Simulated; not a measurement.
# CaZn3 (Pm-3m): comparison of functionals at one structure from a Python script

Wanted for CaZn3 (Pm-3m): a comparison of functionals at one structure.

All numbers are computed with an electronic-structure code through its Python package. The levels of theory stand in the script.

## 1. The structure

The structure is cubic, space group Pm-3m (No. 221). Conventional cell: a = 4.335 Å, b = 4.335 Å, c = 4.335 Å, α = 90.00°, β = 90.00°, γ = 90.00°. Ca (site symmetry m-3m) is surrounded by 12 Zn at 3.07 Å. Zn (site symmetry 4/mmm) is surrounded by 4 Ca at 3.07 Å and 8 Zn at 3.07 Å.

cazn3.xyz, read by the script:

```xyz
4
Lattice="4.334836 0.0 0.0 0.0 4.334836 0.0 0.0 0.0 4.334836" Properties=species:S:1:pos:R:3 pbc="T T T"
Ca    0.00000000    0.00000000    0.00000000
Zn    2.16741800    2.16741800    0.00000000
Zn    2.16741800    0.00000000    2.16741800
Zn    0.00000000    2.16741800    2.16741800
```

## 2. The code

cazn3_xc.py reads:

```python
'''One structure of CaZn3 under several functionals.'''

import dft as az
import pandas as pd

system = az.Crystal.from_extxyz('cazn3.xyz')

setup = (
    system.calculation()
    .basis(550)
    .kpoints(5)
    .occupations('methfessel_paxton', width=100 * az.meV)
    .stress()
    .band_table()
)

rows = []
for value in ['pbesol', 'pbe', 'blyp', 'revpbe']:
    r = setup.functional(value).run(threads=1, backend='cpu').report
    rows.append((value, r['free_energy_ev'] / len(r['lattice']['sites']), r['n_iterations'], sum(r['stress_gpa'][i][i] for i in range(3)) / 3, r['gap_by_band_count_ev'], r['n_kpoints']))

table = pd.DataFrame(rows, columns=['functional', 'F/atom (eV)', 'iterations', 'P (GPa)', 'gap by band count (eV)', 'k-points'])
print(table.round(5).to_string(index=False))
```

## 3. The input behind the calls

The package turns the script's settings into the engine's input (first run):

```yaml
crystal:
  lattice:
    - [4.334836, 0.0, 0.0]
    - [0.0, 4.334836, 0.0]
    - [0.0, 0.0, 4.334836]
  atoms:
    - { symbol: Ca, position: [0.0, 0.0, 0.0] }
    - { symbol: Zn, position: [0.5, 0.5, 0.0] }
    - { symbol: Zn, position: [0.5, 0.0, 0.5] }
    - { symbol: Zn, position: [0.0, 0.5, 0.5] }
basis:
  ecutwfc: 550.0
kpoints:
  mp_grid:
    grid: [5, 5, 5]
hamiltonian:
  xc: pbesol
scf:
  occupations:
    method: methfessel_paxton
    width: 0.1
output:
  stress: true
  eigenvalues: true
```

## 4. Running it

Run with:

```console
$ python cazn3_xc.py
```

What it wrote:

```text
functional  F/atom (eV)  iterations  P (GPa)  gap by band count (eV)  k-points
    pbesol  -2909.15536           7 -3.01697                -1.12176        10
       pbe  -2943.58995           7 -0.11600                -1.12781        10
      blyp  -2952.19603           8  2.84900                -1.08012        10
    revpbe  -2947.26096           7  1.48583                -1.13618        10
```

Run time: 12 s. Hardware: 1 thread, shared host.

## 5. What changed from run to run

The engine's inputs for the other runs:

Run 2, against run 1:

```diff
@@ -17 +17 @@
-  xc: pbesol
+  xc: pbe
```

Run 3, against run 1:

```diff
@@ -17 +17 @@
-  xc: pbesol
+  xc: blyp
```

Run 4, against run 1:

```diff
@@ -17 +17 @@
-  xc: pbesol
+  xc: revpbe
```

Lines on the test bed's own set-up are left out of the output.

## 6. Run by run

From the records of these 4 runs:

```csv
run,functional,energy (eV/atom),pressure (GPa),SCF cycles,CPU time (s)
1,pbesol,-2909.1554,-3.02,7,2.2
2,pbe,-2943.5900,-0.12,7,2.5
3,blyp,-2952.1960,2.85,8,3.2
4,revpbe,-2947.2610,1.49,7,2.3
```

Energies are free energies F = E - TS of the smeared occupations. Totals under unlike functionals or potentials can't be compared directly.

## 7. Summary of results

| quantity | value |
| --- | --- |
| runs compared | 4 |
| pressure at this cell | -3.0 (pbesol) to 2.8 GPa (blyp) |

**Reading.** From lowest to highest: PBEsol (-3.0 GPa), PBE (-0.1 GPa), revPBE (1.5 GPa) and BLYP (2.8 GPa). At a fixed cell a lower pressure usually means a smaller equilibrium volume, so PBEsol prefers the smallest cell and BLYP the largest. Notes:
- The mesh is modest for a metal, so energies can be off by several to tens of meV an atom and pressures by half a GPa or more; differences at equal mesh fare better.
- Pressure is positive in compression.
- This cell is a computed structure, which may not be the phase found in nature.
- Total energies of different functionals can't be compared; pressures, moments and gaps at this one structure can.
